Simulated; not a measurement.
# GaAg3: energies, forces and stress near the listed structure

Aim: see how energy, forces, stress and gap of GaAg3 answer to further strains and shifts, distortions that keep the symmetry. Nothing is relaxed unless a step says so.

Computed with an electronic-structure code (DFT PBEsol, scalar-relativistic, plane waves, PAW, unless a step's input says otherwise).

## (1) Starting point

The structure is hexagonal, space group P-6m2 (No. 187). Conventional cell: a = 2.938 Å, b = 2.938 Å, c = 9.116 Å, α = 90.00°, β = 90.00°, γ = 120.00°. Ga (site symmetry -6m2) has 6 Ag at 2.78 Å and 6 Ga at 2.94 Å as nearest neighbours. Around Ag (site symmetry -6m2) lie 12 Ag at 2.90 to 2.94 Å. Ag (site symmetry 3m) has 3 Ga at 2.78 Å and 9 Ag at 2.90 to 2.94 Å as nearest neighbours.

Coordinates:

```
CELL_PARAMETERS angstrom
2.93787 0.00000 0.00000
-1.46893 2.54427 0.00000
0.00000 0.00000 9.11613
ATOMIC_POSITIONS crystal
Ga 0.66667 0.33333 0.00000
Ag 0.66667 0.33333 0.50000
Ag 0.33333 0.66667 0.24192
Ag 0.33333 0.66667 0.75808
```

The structure comes from the Materials Project (structure only).

## (2) A change within a subgroup

Against the listed cell: strain xx, yy, zz, yz, xz, xy = -4.4, -3.1, -2.8, -0.2, -0.6, +0.4 %; atoms moved by 0.25 Å root mean square, at most 0.38 Å.

The input, input.yaml:

```yaml
crystal:
  lattice:
    - [2.8072487262, 0.0115458144, -0.0173921683]
    - [-1.3936253946, 2.4604358011, 0.0039128625]
    - [-0.0539675188, -0.0171383337, 8.8586041279]
  atoms:
    - { symbol: Ga, position: [0.7201069921, 0.3914915386, 0.0142703021] }
    - { symbol: Ag, position: [0.6606328064, 0.3876947669, 0.5082940852] }
    - { symbol: Ag, position: [0.2996606035, 0.6272053999, 0.2551384804] }
    - { symbol: Ag, position: [0.3196015631, 0.593612225, 0.7222971323] }
basis:
  ecutwfc: 420
kpoints:
  mp_grid: { grid: [14, 14, 4] }
hamiltonian:
  xc: pbesol
scf:
  occupations: { method: gaussian, width: 0.1 }
output:
  forces: true
  stress: true
  eigenvalues: true
```

The run is started by

```
> dft run input.yaml --threads 1 --pin off --max-ram 1331MiB --backend cpu --events-out ev --progress --plain --runs-dir out
```

Standard output, cut to the lines that bear on the results:

```text
Warning: RAYON_NUM_THREADS=1 ignored (pool sized by the plan → 1); use --threads N
[...]
Pseudopotentials: kind: paw
Pseudopotential: Ga, paw, valence charge 13, recommended cutoff 420 eV (normal), Ga.paw
Pseudopotential: Ag, paw, valence charge 19, recommended cutoff 420 eV (normal), Ag.paw
Functional definition: PBEsol
[...]
Crystal: 4 atoms, lattice volume = 61.327 Å³
Basis set: ecut = 420 eV, 1211 PW (Γ), exchange–correlation on 40×40×120 points (8 copies of the dense FFT grid, shifted against one another)
Bands: 42, of which v1, the nominal top of the filled ones, is band 35 counted from 1 (34 counted from 0)
Symmetry: 1 space group operations
Space group: P1 (ITA 1), of the structure as read, at distance tolerance 3.9e-5 Å
k-points: 396 of 784 (time reversal used)
[...]
SCF iter   1: F=—  HF=-26308.874385 eV  |F-HF|=—  |Δ(HF+E_count)|=         —  Δρ=8.47e-3  dr2=6.67e-2  ethr=1.77e-3  ⟨swp⟩=5.4  Hψ=53915  notcnv=0  defer=217
[...]
SCF iter   9: F=-26308.859263 eV  HF=-26308.859263 eV  |F-HF|=3.73e-8  |Δ(HF+E_count)|=   6.63e-8  Δρ=3.55e-6  dr2=4.08e-8  ethr=1.43e-10  ⟨swp⟩=8.5  Hψ=65244  notcnv=0
[...]
SCF converged after 9 iterations
Free energy (F): -26308.859263 eV
[...]
E sigma→0 (E₀):  -26308.857419 eV
Entropy (-TS):   -0.003688 eV (-0.922 meV/atom)
Fermi energy:    18.234413 eV
[...]
--- Forces (eV/Å), atoms counted from 1 ---
  atom   1  Ga    -0.17566779    -0.16540168    -1.15889654
  atom   2  Ag     1.04864031    -0.96548721    -3.92826768
  atom   3  Ag     0.04651711     0.31229265    -0.15419200
  atom   4  Ag    -0.91949119     0.81859565     5.24128942
[...]
--- Stress (GPa, compression-positive) ---
       21.727801      -1.905443      -2.672672
       -1.905443      10.106432       3.652742
       -2.672672       3.652742      31.019534
  P = ⅓ Tr σ = 20.9513 GPa (209.513 kbar)
--- Band table (eV; the first three rows and the last of 396) ---
[...]
```

Wall time 3.1 min (1 thread of an x86-64 CPU, shared host); peak memory 0.9 GiB.

## (3) A change within the space group

What differs from the listed cell: strain xx, yy, zz, yz, xz, xy = -4.6, -4.6, -1.6, +0.0, +0.0, +0.0 %; atoms moved by 0.15 Å root mean square, at most 0.21 Å.

The input, input.yaml:

```yaml
crystal:
  lattice:
    - [2.8017842949, 0.0, 0.0]
    - [-1.4008921475, 2.4264163754, 0.0]
    - [0.0, 0.0, 8.9673596178]
  atoms:
    - { symbol: Ga, position: [0.66666667, 0.33333333, 0.0] }
    - { symbol: Ag, position: [0.66666667, 0.33333333, 0.5] }
    - { symbol: Ag, position: [0.33333333, 0.66666667, 0.2651934033] }
    - { symbol: Ag, position: [0.33333333, 0.66666667, 0.7348065967] }
basis:
  ecutwfc: 420
kpoints:
  mp_grid: { grid: [18, 18, 6] }
hamiltonian:
  xc: pbesol
scf:
  occupations: { method: gaussian, width: 0.1 }
output:
  forces: true
  stress: true
  eigenvalues: true
```

The run is started by

```
> dft run input.yaml --threads 1 --pin off --max-ram 1331MiB --backend cpu --events-out ev --progress --plain --runs-dir out
```

Standard output, cut to the lines that bear on the results:

```text
Warning: RAYON_NUM_THREADS=1 ignored (pool sized by the plan → 1); use --threads N
[...]
[... 4 set-up lines as earlier in the session ...]
[...]
Crystal: 4 atoms, lattice volume = 60.963 Å³
Basis set: ecut = 420 eV, 1205 PW (Γ), exchange–correlation on 40×40×120 points (8 copies of the dense FFT grid, shifted against one another)
Bands: 42, of which v1, the nominal top of the filled ones, is band 35 counted from 1 (34 counted from 0)
Symmetry: 12 space group operations
Space group: P-6m2 (ITA 187), of the structure as read, at distance tolerance 3.9e-5 Å
k-points: 148 of 1944 (time reversal used)
[...]
SCF iter   1: F=—  HF=-26309.569904 eV  |F-HF|=—  |Δ(HF+E_count)|=         —  Δρ=8.31e-3  dr2=3.96e-2  ethr=1.77e-3  ⟨swp⟩=5.4  Hψ=20151  notcnv=0  defer=77
[...]
SCF iter   9: F=-26309.558820 eV  HF=-26309.558820 eV  |F-HF|=2.61e-9  |Δ(HF+E_count)|=   2.00e-8  Δρ=2.22e-6  dr2=4.54e-9  ethr=1.43e-10  ⟨swp⟩=8.0  Hψ=21675  notcnv=0
[...]
SCF converged after 9 iterations
Free energy (F): -26309.558820 eV
[...]
E sigma→0 (E₀):  -26309.556199 eV
Entropy (-TS):   -0.005242 eV (-1.311 meV/atom)
Fermi energy:    18.286561 eV
[...]
--- Forces (eV/Å), atoms counted from 1 ---
  atom   1  Ga     0.00000000    -0.00000000     0.00000000
  atom   2  Ag    -0.00000000     0.00000000     0.00000000
  atom   3  Ag     0.00000000     0.00000000    -1.85841909
  atom   4  Ag     0.00000000     0.00000000     1.85841909
[...]
--- Stress (GPa, compression-positive) ---
       14.103185      -0.000000       0.000000
       -0.000000      14.103185       0.000000
        0.000000       0.000000      18.090646
  P = ⅓ Tr σ = 15.4323 GPa (154.323 kbar)
--- Band table (eV; the first three rows and the last of 148) ---
[...]
```

Wall time 74 s (1 thread of an x86-64 CPU, shared host); peak memory 0.53 GiB.

## (4) A distortion that keeps the symmetry

What differs from the listed cell: strain xx, yy, zz, yz, xz, xy = +3.0, +3.0, +1.5, +0.0, +0.0, +0.0 %; atoms moved by 0.06 Å root mean square, at most 0.08 Å.

The input, input.yaml:

```yaml
crystal:
  lattice:
    - [3.0251796454, 0.0, 0.0]
    - [-1.5125898227, 2.6198824239, 0.0]
    - [0.0, 0.0, 9.2503244463]
  atoms:
    - { symbol: Ga, position: [0.66666667, 0.33333333, 0.0] }
    - { symbol: Ag, position: [0.66666667, 0.33333333, 0.5] }
    - { symbol: Ag, position: [0.33333333, 0.66666667, 0.2326154687] }
    - { symbol: Ag, position: [0.33333333, 0.66666667, 0.7673845313] }
basis:
  ecutwfc: 420
kpoints:
  mp_grid: { grid: [18, 18, 6] }
hamiltonian:
  xc: pbesol
scf:
  occupations: { method: gaussian, width: 0.1 }
output:
  forces: true
  stress: true
  eigenvalues: true
```

The run is started by

```
> dft run input.yaml --threads 1 --pin off --max-ram 1331MiB --backend cpu --events-out ev --progress --plain --runs-dir out
```

Standard output:

```text
Warning: RAYON_NUM_THREADS=1 ignored (pool sized by the plan → 1); use --threads N
Engine: dft, x86_64-unknown-linux-gnu
[... 4 set-up lines as earlier in the session ...]
  exchange = pbesol_x
  correlation = pbesol_c
Crystal: 4 atoms, lattice volume = 73.315 Å³
Basis set: ecut = 420 eV, 1423 PW (Γ), exchange–correlation on 48×48×128 points (8 copies of the dense FFT grid, shifted against one another)
Bands: 42, of which v1, the nominal top of the filled ones, is band 35 counted from 1 (34 counted from 0)
[... 1 set-up line as earlier in the session ...]
Space group: P-6m2 (ITA 187), of the structure as read, at distance tolerance 4.2e-5 Å
k-points: 148 of 1944 (time reversal used)
Non-local potential: Ga, projectors of the file, l = 0: 2, l = 1: 2, l = 2: 3, l = 3: 1
Non-local potential: Ag, projectors of the file, l = 0: 3, l = 1: 2, l = 2: 2, l = 3: 1
PAW form: soft (Blöchl's): semilocal exchange-correlation on the pseudo side does not see the compensation charge
PAW frozen core: Ga, regenerated for the run's functional, and the local potential with it (the file was generated under x = pbe(κ = 0.804, μ = 0.2195149727645171), c = pbe(β = 0.06672455060314922))
PAW frozen core: Ag, regenerated for the run's functional, and the local potential with it (the file was generated under x = pbe(κ = 0.804, μ = 0.2195149727645171), c = pbe(β = 0.06672455060314922))
PAW one-centre angular grid: Ga, 590 points (default); XC on 64 Gauss nodes
PAW one-centre angular grid: Ag, 590 points (default); XC on 64 Gauss nodes
Initial density: superposition of atomic densities (neutral atoms: chi_scale 0, normalization atom), corrected by the library's trained network
Initial wavefunctions: pseudopotential atomic-orbital guess
Functional: x = pbesol(κ = 0.804, μ = 0.12345679012345678), c = pbesol(β = 0.046)
SCF iter   1: F=—  HF=-26309.853250 eV  |F-HF|=—  |Δ(HF+E_count)|=         —  Δρ=8.94e-3  dr2=5.65e-2  ethr=1.77e-3  ⟨swp⟩=5.8  Hψ=20470  notcnv=0  defer=71
preconditioner: auto → Kerker (q_TF=auto, 2.707 Å⁻¹)  [metal: Δε(μ)=0.051 eV  Ē_g=11.830 eV  σ=0.100 eV  W_gap=0.28  n_scr=24 (ndim 8)  ℏωp=29.4 eV  f_vac=0.000  D(μ)=1.01/eV (n_scr^D=4)]
SCF iter   2: F=—  HF=-26309.839196 eV  |F-HF|=—  |Δ(HF+E_count)|=   1.41e-2  Δρ=2.40e-3  dr2=4.69e-3  ethr=8.07e-5  ⟨swp⟩=2.0  Hψ=9756  notcnv=0  defer=89
SCF iter   3: F=—  HF=-26309.838267 eV  |F-HF|=—  |Δ(HF+E_count)|=   9.29e-4  Δρ=1.15e-3  dr2=1.62e-3  ethr=6.69e-6  ⟨swp⟩=2.6  Hψ=9241  notcnv=0  defer=89
SCF iter   4: F=—  HF=-26309.838140 eV  |F-HF|=—  |Δ(HF+E_count)|=   1.26e-4  Δρ=4.31e-4  dr2=2.93e-4  ethr=2.32e-6  ⟨swp⟩=2.0  Hψ=7765  notcnv=0  defer=89
SCF iter   5: F=—  HF=-26309.838015 eV  |F-HF|=—  |Δ(HF+E_count)|=   1.25e-4  Δρ=1.77e-4  dr2=1.52e-4  ethr=4.18e-7  ⟨swp⟩=2.0  Hψ=6741  notcnv=0  defer=89
SCF iter   6: F=—  HF=-26309.837996 eV  |F-HF|=—  |Δ(HF+E_count)|=   1.94e-5  Δρ=5.77e-5  dr2=1.25e-5  ethr=2.17e-7  ⟨swp⟩=1.4  Hψ=6062  notcnv=0  defer=89
SCF iter   7: F=—  HF=-26309.838010 eV  |F-HF|=—  |Δ(HF+E_count)|=   1.41e-5  Δρ=2.10e-5  dr2=6.69e-7  ethr=1.78e-8  ⟨swp⟩=2.2  Hψ=7973  notcnv=0  defer=89
SCF iter   8: F=—  HF=-26309.838010 eV  |F-HF|=—  |Δ(HF+E_count)|=   6.10e-8  Δρ=1.20e-5  dr2=2.19e-7  ethr=9.55e-10  ⟨swp⟩=2.0  Hψ=9642  notcnv=0  defer=89
Error: SIGTERM received: cancelled by the caller after 8 completed SCF iterations
```

Wall time 59 s (1 thread of an x86-64 CPU, shared host).

It was stopped at the time limit.

## (5) Results

| step | case | energy (meV/atom) | pressure (GPa) | largest force (eV/Å) | gap on the mesh (eV) |
| --- | --- | --- | --- | --- | --- |
| 2 | a change within a subgroup | +0.0 | 21.0 | 5.38 | 0.00 |
| 3 | a change within the space group | -174.7* | 15.4 | 1.86 | 0.00 |
| 4 | a distortion that keeps the symmetry | timeout |  |  |  |

Energies are counted from step 2, with the smearing taken to zero; a star marks another k mesh, which can shift energies by itself, so starred rows don't rank against the others. A gap of 0.00 means none on the mesh at this level.

What this shows: Among the distorted cells of the listed formula and level the largest force, 5.38 eV/Å, acts on Ag4 in step 2. The distorted cells of the listed formula and level show no gap on the mesh.
